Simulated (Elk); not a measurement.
# Tl3Cu (Pm-3m) in Elk: reference runs, part 2 of 2

Elk 11.2.3 (patched build).

**3. Single point, PBE (atoms moved at random, drawn with an rms of 0.05 Å)**

File elk.in:

```
tasks
  0

xctype
  20

rgkmax
  10.0

gmaxvr
  20.0

lmaxapw
  10

lmaxo
  10

nrmtscf
  1.5

nxlo
  2

lorbcnd
  .true.

nempty
  8

epspot
  1e-06

epsengy
  1e-05

maxscl
  120

stype
  3

swidth
  0.001837466

tforce
  .true.

sppath
  './'

avec
  8.91383435041 0.00000000000 0.00000000000
  0.00000000000 8.91383435041 0.00000000000
  0.00000000000 0.00000000000 8.91383435041

atoms
  2
  'Tl.in'
  3
  0.4860400000 0.4943860000 -0.0010890000   0.000 0.000 0.000
  0.4862030000 -0.0018420000 0.4970310000   0.000 0.000 0.000
  -0.0049140000 0.4939400000 0.5097670000   0.000 0.000 0.000
  'Cu.in'
  1
  -0.0027730000 0.0028380000 0.0064700000   0.000 0.000 0.000

ngridk
  6 6 6
```

File Tl.in:

```
 'Tl'                                       : spsymb
 'thallium'                                 : spname
  -81.0000                                  : spzn
   372567.9643                              : spmass
  0.222222E-06    2.8000    52.0168    700    : rminsp, rmt, rmaxsp, nrmt
  23                                        : nstsp
   1   0   1   2.00000  T                   : nsp, lsp, ksp, occsp, spcore
   2   0   1   2.00000  T
   2   1   1   2.00000  T
   2   1   2   4.00000  T
   3   0   1   2.00000  T
   3   1   1   2.00000  T
   3   1   2   4.00000  T
   3   2   2   4.00000  T
   3   2   3   6.00000  T
   4   0   1   2.00000  T
   4   1   1   2.00000  T
   4   1   2   4.00000  T
   4   2   2   4.00000  T
   4   2   3   6.00000  T
   4   3   3   6.00000  T
   4   3   4   8.00000  T
   5   0   1   2.00000  T
   5   1   1   2.00000  F
   5   1   2   4.00000  F
   5   2   2   4.00000  F
   5   2   3   6.00000  F
   6   0   1   2.00000  F
   6   1   1   1.00000  F
   1                                        : apword
    0.1500   0  F                           : apwe0, apwdm, apwve
   0                                        : nlx
   5                                        : nlorb
   0   2                                    : lorbl, lorbord
    0.1500   0  F                           : lorbe0, lorbdm, lorbve
    0.1500   1  F
   1   2                                    : lorbl, lorbord
    0.1500   0  F                           : lorbe0, lorbdm, lorbve
    0.1500   1  F
   2   2                                    : lorbl, lorbord
    0.1500   0  F                           : lorbe0, lorbdm, lorbve
    0.1500   1  F
   1   2                                    : lorbl, lorbord
    0.1500   0  F                           : lorbe0, lorbdm, lorbve
   -2.5798   0  T
   2   2                                    : lorbl, lorbord
    0.1500   0  F                           : lorbe0, lorbdm, lorbve
   -0.5217   0  T
```

File Cu.in:

```
 'Cu'                                       : spsymb
 'copper'                                   : spname
  -29.0000                                  : spzn
   115837.2717                              : spmass
  0.371391E-06    2.4000    42.9740    500    : rminsp, rmt, rmaxsp, nrmt
  10                                        : nstsp
   1   0   1   2.00000  T                   : nsp, lsp, ksp, occsp, spcore
   2   0   1   2.00000  T
   2   1   1   2.00000  T
   2   1   2   4.00000  T
   3   0   1   2.00000  T
   3   1   1   2.00000  F
   3   1   2   4.00000  F
   3   2   2   4.00000  F
   3   2   3   6.00000  F
   4   0   1   1.00000  F
   1                                        : apword
    0.1500   0  F                           : apwe0, apwdm, apwve
   0                                        : nlx
   5                                        : nlorb
   0   2                                    : lorbl, lorbord
    0.1500   0  F                           : lorbe0, lorbdm, lorbve
    0.1500   1  F
   1   2                                    : lorbl, lorbord
    0.1500   0  F                           : lorbe0, lorbdm, lorbve
    0.1500   1  F
   2   2                                    : lorbl, lorbord
    0.1500   0  F                           : lorbe0, lorbdm, lorbve
    0.1500   1  F
   1   2                                    : lorbl, lorbord
    0.1500   0  F                           : lorbe0, lorbdm, lorbve
   -2.6152   0  T
   2   2                                    : lorbl, lorbord
    0.1500   0  F                           : lorbe0, lorbdm, lorbve
   -0.1918   0  T
```

Potentials or basis: APW+lo converged.

Run with:

```
OMP_NUM_THREADS=4 elk
```

INFO.OUT:

```text
┌─────────────────────────┐
│ Elk code version 11.2.3 │
└─────────────────────────┘

All units are atomic (Hartree, Bohr, etc.)

┌─────────────────────────────────────────────────┐
│ Ground-state run starting from atomic densities │
└─────────────────────────────────────────────────┘

Lattice vectors :
   8.913834350       0.000000000       0.000000000
   0.000000000       8.913834350       0.000000000
   0.000000000       0.000000000       8.913834350

Reciprocal lattice vectors :
  0.7048801964       0.000000000       0.000000000
   0.000000000      0.7048801964       0.000000000
   0.000000000       0.000000000      0.7048801964

Unit cell volume      :    708.2615694
Brillouin zone volume :   0.3502240191

Muffin-tin inner radius fraction :   0.1000000000E-01

Nuclei treated as point charges

Species : 1 (Tl)
 parameters loaded from : Tl.in
 name : thallium
 nuclear charge    :   -81.00000000
 electronic charge :    81.00000000
 atomic mass :    372567.9643
 muffin-tin radius :    2.800000000
 number of radial points in muffin-tin :   1049
 inner part over the whole radius :   0.9849594087E-02
 number on inner part of muffin-tin    :    760
 approximate nuclear radius :   0.1043008296E-03
 number of mesh points to nuclear radius :    411
 atomic positions (lattice), magnetic fields (Cartesian) :
  1 :   0.48881300  0.49154800  0.99244100    0.00000000  0.00000000  0.00000000
  2 :   0.48897600  0.99532000  0.49056100    0.00000000  0.00000000  0.00000000
  3 :   0.99785900  0.49110200  0.50329700    0.00000000  0.00000000  0.00000000

Species : 2 (Cu)
 parameters loaded from : Cu.in
 name : copper
 nuclear charge    :   -29.00000000
 electronic charge :    29.00000000
 atomic mass :    115837.2717
 muffin-tin radius :    2.400000000
 number of radial points in muffin-tin :    749
 inner part over the whole radius :   0.9814237455E-02
 number on inner part of muffin-tin    :    534
[... 166 lines left out ...]
[... 15 loops left out; their totals and residuals stand in TOTENERGY.OUT and RMSDVS.OUT ...]

┌──────────────────┐
│ Loop number : 18 │
└──────────────────┘

Energies :
 Fermi                       :     0.20993301260479
 sum of occupied eigenvalues :     -38529.103335248
 electron kinetic            :      72228.572355499
 core electron kinetic       :      71352.817738110
 Coulomb                     :     -133535.73301051
 Coulomb potential           :     -109169.99450354
 nuclear-nuclear             :     -5012.0079149120
 electron-nuclear            :     -147964.91825847
 Madelung                    :     -78950.735758738
 xc potential                :     -1587.6811872036
 exchange                    :     -1197.2275515101
 correlation                 :     -16.323468450311
 electron entropic           :    -0.61320869092450E-03
 total energy                :     -62520.712288180
[... 10 lines left out ...]
 core                        :    198.0000000
 valence                     :    74.00000000
 interstitial                :    5.309817327
 muffin-tins (core leakage)
  species : 1 (Tl)
   atom 1                    :    79.58687964     (  0.3550485546E-04)
   atom 2                    :    79.58639948     (  0.3550326038E-04)
   atom 3                    :    79.58668921     (  0.3550462013E-04)
  species : 2 (Cu)
   atom 1                    :    27.93021434     (  0.1563014837E-03)
 total in muffin-tins        :    266.6901827
 total calculated charge     :    271.9997365
 total charge                :    272.0000000
 error                       :   0.2635427447E-03

RMS change in Kohn-Sham potential (target) :   0.3297349635E-07 (  0.1000000000E-05)
Absolute change in total energy (target)   :   0.5207723007E-05 (  0.1000000000E-04)

Convergence targets achieved

┌──────────────────┐
│ Loop number : 19 │
└──────────────────┘

Energies :
 Fermi                       :     0.20993302978581
 sum of occupied eigenvalues :     -38529.103330120
 electron kinetic            :      72228.572358935
 core electron kinetic       :      71352.817741080
 Coulomb                     :     -133535.73301153
 Coulomb potential           :     -109169.99450414
 nuclear-nuclear             :     -5012.0079149120
 electron-nuclear            :     -147964.91825939
 Madelung                    :     -78950.735759460
 xc potential                :     -1587.6811849198
 exchange                    :     -1197.2275514955
 correlation                 :     -16.323468450365
 electron entropic           :    -0.61320863722739E-03
 total energy                :     -62520.712285747
[... 10 lines left out ...]
 core                        :    198.0000000
 valence                     :    74.00000000
 interstitial                :    5.309817380
 muffin-tins (core leakage)
  species : 1 (Tl)
   atom 1                    :    79.58687964     (  0.3550485554E-04)
   atom 2                    :    79.58639948     (  0.3550325981E-04)
   atom 3                    :    79.58668921     (  0.3550462060E-04)
  species : 2 (Cu)
   atom 1                    :    27.93021429     (  0.1563014832E-03)
 total in muffin-tins        :    266.6901826
 total calculated charge     :    271.9997365
 total charge                :    272.0000000
 error                       :   0.2635427441E-03

┌──────────────────────────────┐
│ Self-consistent loop stopped │
└──────────────────────────────┘

Warning : core states of species 2 leak from the muffin-tin :   0.1563014832E-03

Wrote STATE.OUT

Warning : forces can be off the total's slope at a low rgkmax or by a GGA

Forces :
 species :    1 (Tl)
  atom :    1
   Hellmann-Feynman          :    -0.02520646   -0.01498273    0.00470066
   IBS                       :     0.02676837    0.01564228   -0.00319918
   total force               :     0.00156191    0.00065955    0.00150147
   total magnitude           :     0.00226473
  atom :    2
   Hellmann-Feynman          :    -0.02726196    0.01299538   -0.01680015
   IBS                       :     0.02879570   -0.01444819    0.01654896
   total force               :     0.00153374   -0.00145281   -0.00025119
   total magnitude           :     0.00212747
  atom :    3
   Hellmann-Feynman          :     0.01636151   -0.01836673    0.01169224
   IBS                       :    -0.01953190    0.01906588   -0.01304338
   total force               :    -0.00317039    0.00069916   -0.00135114
   total magnitude           :     0.00351650
 species :    2 (Cu)
  atom :    1
   Hellmann-Feynman          :     0.00660806    0.00518085    0.00186028
   IBS                       :    -0.00653332   -0.00508675   -0.00175943
   total force               :     0.00007474    0.00009410    0.00010085
   total magnitude           :     0.00015688
```

stdout:

```text
┌─────────────────────────────────┐
│ Elk code version 11.2.3 started │
└─────────────────────────────────┘

Info(readinput): the functional depends on the density's gradient
 twice the muffin-tin radial points are taken where nrmtscf is not given

┌──────────────────┐
│ Current task : 0 │
└──────────────────┘

Info(findsymcrys): atomic basis shift (lattice) :
  0.2773000000E-02  0.9971620000      0.9935300000
See GEOMETRY.OUT for new atomic positions

┌──────────────────┐
│ Elk code stopped │
└──────────────────┘
```

EQATOMS.OUT:

```text
Species :    1 (Tl)
 atom    1 is equivalent to atom(s)
   1
 atom    2 is equivalent to atom(s)
   2
 atom    3 is equivalent to atom(s)
   3

Species :    2 (Cu)
 atom    1 is equivalent to atom(s)
   1
```

What came out:

| Item | Value |
| --- | --- |
| Free energy | -1701275.2504 eV |
| Largest force | 0.181 eV/Å |
| Band gap on the k mesh | none (metal or under the smearing width) |
| Density of states at the Fermi level | 1.99 states/eV per cell |

Forces on the atoms (eV/Å):
```
Tl   0.080  0.034  0.077
Tl   0.079 -0.075 -0.013
Tl  -0.163  0.036 -0.069
Cu   0.004  0.005  0.005
```

Caveat: forces at this basis size can be off by some per cent; some core charge leaks from the spheres. Spin-orbit coupling is left out, which matters for the levels of Tl.
